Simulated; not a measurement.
# LaHg2: response to strain

Aim: deform LaHg2 (zz strain of +2 %) and compute stress, forces and field gradients with LAPW, PAW and all-electron datasets made for the crystal.

Method: DFT LDA, scalar-relativistic.

## (1) The starting structure

Symmetry: P6/mmm, No. 191, hexagonal system. The conventional cell has a = 4.958 Å, b = 4.958 Å, c = 3.640 Å, α = 90.00°, β = 90.00°, γ = 120.00°. La (site symmetry 6/mmm) is surrounded by 12 Hg at 3.39 Å and 2 La at 3.64 Å. Around Hg (site symmetry -6m2) lie 3 Hg at 2.86 Å and 6 La at 3.39 Å.

Coordinates:

```cif
data_structure
_symmetry_space_group_name_H-M 'P6/mmm'
_symmetry_Int_Tables_number 191
_cell_length_a 4.9580
_cell_length_b 4.9580
_cell_length_c 3.6400
_cell_angle_alpha 90.000
_cell_angle_beta 90.000
_cell_angle_gamma 120.000
_cell_volume 77.49
loop_
_atom_site_label
_atom_site_type_symbol
_atom_site_symmetry_multiplicity
_atom_site_Wyckoff_symbol
_atom_site_fract_x
_atom_site_fract_y
_atom_site_fract_z
_atom_site_occupancy
La1 La 1 a 0.00000 0.00000 0.00000 1
Hg1 Hg 2 d 0.33333 0.66667 0.50000 1
```

The file gives the conventional cell by its symmetry; the runs use the cell typed in the input.

Atoms are numbered in the order of the input: La1, Hg2, Hg3.

## (2) The deformed structure

Space group P6/mmm before, P6/mmm after.

## (3) All-electron LAPW

The input, input.yaml:

```yaml
crystal:
  lattice:
    - [4.9579982887, 0.0, 0.0]
    - [-2.4789991444, 4.29375247, 0.0]
    - [0.0, 0.0, 3.7128]
  atoms:
    - { symbol: La, position: [0.0, 0.0, 0.0] }
    - { symbol: Hg, position: [0.3333333333, 0.6666666667, 0.5] }
    - { symbol: Hg, position: [0.6666666667, 0.3333333333, 0.5] }
kpoints:
  mp_grid: { grid: [8, 8, 9] }
  band_path:
    path:
      - [0.0, 0.0, 0.0]
      - [0.5, 0.0, 0.0]
      - [0.3333333333, 0.3333333333, 0.0]
      - [0.0, 0.0, 0.0]
      - [0.0, 0.0, 0.5]
      - [0.5, 0.0, 0.5]
      - [0.3333333333, 0.3333333333, 0.5]
      - [0.0, 0.0, 0.5]
      - [0.5, 0.0, 0.5]
    npoints: 5
scf:
  occupations: { method: fermi_dirac, width: 0.08 }
hamiltonian:
  xc: lda
  pseudopotentials: { kind: all_electron, lapw: { basis_error: 0.001 } }
output:
  forces: true
  stress: true
  eigenvalues: true
```

Started as:

```
$ dft run input.yaml --threads 1 --pin off --max-ram 4096MiB --backend cpu --events-out ev --progress --plain --runs-dir out
```

What it wrote (excerpt; [...] marks lines left out):

```text
LAPW: plane waves up to 8.152 Å⁻¹, error target 1.0e-3 eV per atom; small_component_spin mean_spin; La in spheres of 1.431 Å, 29 of its electrons in bands, Dirac shells []; Hg in spheres of 1.431 Å, 44 of its electrons in bands, Dirac shells []
[...]
Pseudopotentials: kind: all_electron
Pseudopotential: La, LAPW, valence charge 29, Koelling and Harmon's equation, gaussian nucleus
Pseudopotential: Hg, LAPW, valence charge 44, Koelling and Harmon's equation, gaussian nucleus
Functional definition: SPW92
[...]
Crystal: 3 atoms, lattice volume = 79.040 Å³
Basis set: ecut = 253.20837511238824 eV, 717 PW (Γ), exchange–correlation at level 2
Bands: 71, of which v1, the nominal top of the filled ones, is band 59 counted from 1 (58 counted from 0)
Symmetry: 24 space group operations
Space group: P6/mmm (ITA 191), of the structure as read, at distance tolerance 4.3e-5 Å
k-points: 50 of 576
[...]
SCF iter   1: F=—  HF=-1298015.255560 eV  |F-HF|=—  |Δ(HF+E_count)|=         —  Δρ=2.80e-2  dr2=1.77e0  ethr=1.51e-3  ⟨swp⟩=2.0  Hψ=21704  notcnv=0
[...]
SCF iter   9: F=-1298014.270293 eV  HF=-1298014.270293 eV  |F-HF|=3.49e-9  |Δ(HF+E_count)|=   1.53e-7  Δρ=3.74e-6  dr2=7.98e-9  ethr=1.69e-10  ⟨swp⟩=3.0  Hψ=10570  notcnv=0
[...]
NSCF: frozen V_eff on 41 k-points
SCF converged after 9 iterations
Free energy (F): -1298014.270293 eV
[...]
E sigma→0 (E₀):  -1298014.242489 eV
Entropy (-TS):   -0.055608 eV (-18.536 meV/atom)
Fermi energy:    17.485109 eV
[...]
--- Forces (eV/Å), atoms counted from 1 ---
  atom   1  La     0.00000000     0.00000000    -0.00000000
  atom   2  Hg    -0.00000000     0.00000000    -0.00000000
  atom   3  Hg     0.00000000    -0.00000000     0.00000000
[...]
--- Stress (GPa, compression-positive) ---
       -3.429948       0.000000      -0.000000
        0.000000      -3.429948       0.000000
       -0.000000       0.000000      -4.435392
  P = ⅓ Tr σ = -3.7651 GPa (-37.651 kbar)
--- Band table (eV; the first three rows and the last of 50) ---
[...]
```

Run time: 41 s. Hardware: 1 thread of Intel Xeon 6975P-C (Granite Rapids), shared host; peak memory 0.65 GiB.

This run gives: pressure -3.77 GPa; no gap.

## (4) PAW with frozen cores

The input, input.yaml:

```yaml
crystal:
  lattice:
    - [4.9579982887, 0.0, 0.0]
    - [-2.4789991444, 4.29375247, 0.0]
    - [0.0, 0.0, 3.7128]
  atoms:
    - { symbol: La, position: [0.0, 0.0, 0.0] }
    - { symbol: Hg, position: [0.3333333333, 0.6666666667, 0.5] }
    - { symbol: Hg, position: [0.6666666667, 0.3333333333, 0.5] }
kpoints:
  mp_grid: { grid: [8, 8, 9] }
scf:
  occupations: { method: fermi_dirac, width: 0.08 }
hamiltonian:
  xc: lda
  pseudopotentials: { kind: paw }
output:
  forces: true
  stress: true
  eigenvalues: true
  efg: { contact_densities: true }
```

Started as:

```
$ dft run input.yaml --threads 1 --pin off --max-ram 4096MiB --backend cpu --events-out ev --progress --plain --runs-dir out
```

What it wrote (excerpt; [...] marks lines left out):

```text
La, Hg: output.efg is read without spin–orbit coupling, which moves field gradients at and beside such atoms by some per cent and up to a factor of two; PAW files take it under magnetization.noncollinear and magnetization.spin_orbit
[...]
Pseudopotentials: kind: paw
Pseudopotential: La, paw, valence charge 11, recommended cutoff 420 eV (normal)
Pseudopotential: Hg, paw, valence charge 20, recommended cutoff 420 eV (normal)
[... 1 set-up line as earlier in the session ...]
[...]
Crystal: 3 atoms, lattice volume = 79.040 Å³
Basis set: ecut = 420 eV, 1555 PW (Γ)
Bands: 31, of which v1, the nominal top of the filled ones, is band 26 counted from 1 (25 counted from 0)
[... 2 set-up lines as earlier in the session ...]
k-points: 50 of 576
[...]
  atom   1  La     0.00000000     0.00000000     0.00000000
  atom   2  Hg    -0.00000000     0.00000000    -0.00000000
  atom   3  Hg     0.00000000    -0.00000000     0.00000000
[...]
--- Stress (GPa, compression-positive) ---
       -3.446594       0.000000      -0.000000
        0.000000      -3.446594       0.000000
       -0.000000       0.000000      -4.450476
  P = ⅓ Tr σ = -3.7812 GPa (-37.812 kbar)
--- PAW observables at the nuclei: V_zz in 10²¹ V/m², potentials from the cell's mean, atoms counted from 1 ---
  atom   1  La V_zz =    +5.021679   η = 0.0000   by run symmetry: allowed
            electrostatic potential = -9879.831713 V   contact ρ = 2238441.690283 e/Å³
  atom   2  Hg V_zz =   +28.784994   η = 0.0000   by run symmetry: allowed
            electrostatic potential = -16795.107029 V   contact ρ = 14075623.221746 e/Å³
  atom   3  Hg V_zz =   +28.784994   η = 0.0000   by run symmetry: allowed
            electrostatic potential = -16795.107029 V   contact ρ = 14075623.221746 e/Å³
--- Band table (eV; the first three rows and the last of 50) ---
[...]
```

It took 4.9 s on 1 thread of Intel Xeon 6975P-C (Granite Rapids), shared host; peak memory 0.54 GiB.

This run gives: pressure -3.78 GPa; no gap; Vzz La1 5.02 (η = 0.00), Hg2 28.78 (η = 0.00) (10²¹ V/m²).

## (5) All-electron PAW on datasets made for the crystal

Changes to input.yaml since step 4:

```diff
@@ -15,3 +15,3 @@
   xc: lda
-  pseudopotentials: { kind: paw }
+  pseudopotentials: { kind: all_electron, datasets: crystal }
 output:
```

Started as:

```
$ dft run input.yaml --threads 1 --pin off --max-ram 4096MiB --backend cpu --events-out ev --progress --plain --runs-dir out
```

What it wrote (excerpt; [...] marks lines left out):

```text
[...]
band count auto-derived: 30 (N_el = 35.0; filled up to band 18; 22 by the electrons, moments and atoms)
La, Hg: output.efg is read without spin–orbit coupling, which moves field gradients at and beside such atoms by some per cent and up to a factor of two; PAW files take it under magnetization.noncollinear and magnetization.spin_orbit
[...]
[... 1 set-up line as earlier in the session ...]
Pseudopotential: La, paw, valence charge 11, recommended cutoff 260 eV (normal), Koelling and Harmon's equation, gaussian nucleus
Pseudopotential: Hg, paw, valence charge 12, recommended cutoff 260 eV (normal), Koelling and Harmon's equation, gaussian nucleus
[... 1 set-up line as earlier in the session ...]
[...]
Crystal: 3 atoms, lattice volume = 79.040 Å³
Basis set: ecut = 260 eV, 741 PW (Γ)
Bands: 30, of which v1, the nominal top of the filled ones, is band 18 counted from 1 (17 counted from 0)
[...]
  atom   2  Hg    -0.00000000     0.00000000    -0.00000000
  atom   3  Hg     0.00000000    -0.00000000     0.00000000
[...]
--- Stress (GPa, compression-positive) ---
       -3.427085       0.000000      -0.000000
        0.000000      -3.427085       0.000000
       -0.000000       0.000000      -4.436131
  P = ⅓ Tr σ = -3.7634 GPa (-37.634 kbar)
--- PAW observables at the nuclei: V_zz in 10²¹ V/m², potentials from the cell's mean, atoms counted from 1 ---
  atom   1  La V_zz =    +5.035873   η = 0.0000   by run symmetry: allowed
            electrostatic potential = -9874.967855 V   contact ρ = 2237954.645387 e/Å³
  atom   2  Hg V_zz =   +28.698392   η = 0.0000   by run symmetry: allowed
            electrostatic potential = -16788.376480 V   contact ρ = 14066385.659100 e/Å³
  atom   3  Hg V_zz =   +28.698392   η = 0.0000   by run symmetry: allowed
            electrostatic potential = -16788.376480 V   contact ρ = 14066385.659100 e/Å³
--- Band table (eV; the first three rows and the last of 50) ---
[... band rows left out ...]
[...]
```

It took 11 s on 1 thread of Intel Xeon 6975P-C (Granite Rapids), shared host; peak memory 0.69 GiB.

This run gives: pressure -3.76 GPa; no gap; Vzz La1 5.04 (η = 0.00), Hg2 28.70 (η = 0.00) (10²¹ V/m²).

## (6) Stress and forces compared

Stress (GPa, compression positive):

| method | xx | yy | zz | yz | xz | xy |
| --- | --- | --- | --- | --- | --- | --- |
| LAPW | -3.43 | -3.43 | -4.44 | 0.00 | 0.00 | 0.00 |
| PAW | -3.45 | -3.45 | -4.45 | 0.00 | 0.00 | 0.00 |
| crystal datasets | -3.43 | -3.43 | -4.44 | 0.00 | 0.00 | 0.00 |

| method | pressure (GPa) | Vzz La1 (10²¹ V/m²) | Vzz Hg2 (10²¹ V/m²) | SCF cycles, by the record's count |
| --- | --- | --- | --- | --- |
| LAPW | -3.77 | – | – | 9 |
| PAW | -3.78 | 5.02 | 28.78 | 6 |
| crystal datasets | -3.76 | 5.04 | 28.70 | 9 |

## (7) What came out

```
                                 quantity                                              value
                                 pressure  LAPW -3.77, PAW -3.78, crystal datasets -3.76 GPa
largest shear or deviatoric stress (LAPW)                                           0.67 GPa
```

**Reading.** The largest part of the stress beyond the pressure is 0.67 GPa in size, in the zz component; the atoms are carried along and not relaxed. No run of the undeformed cell stands beside it, so pressure and stress hold what the given cell had before the change, as far as its symmetry allows. PAW: stress within 0.02 GPa of LAPW. Crystal datasets: stress within 0.01 GPa of LAPW. Spin-orbit coupling is left out, though the cell holds Hg; in elements this heavy it can shift bands and gaps by tenths of an eV.
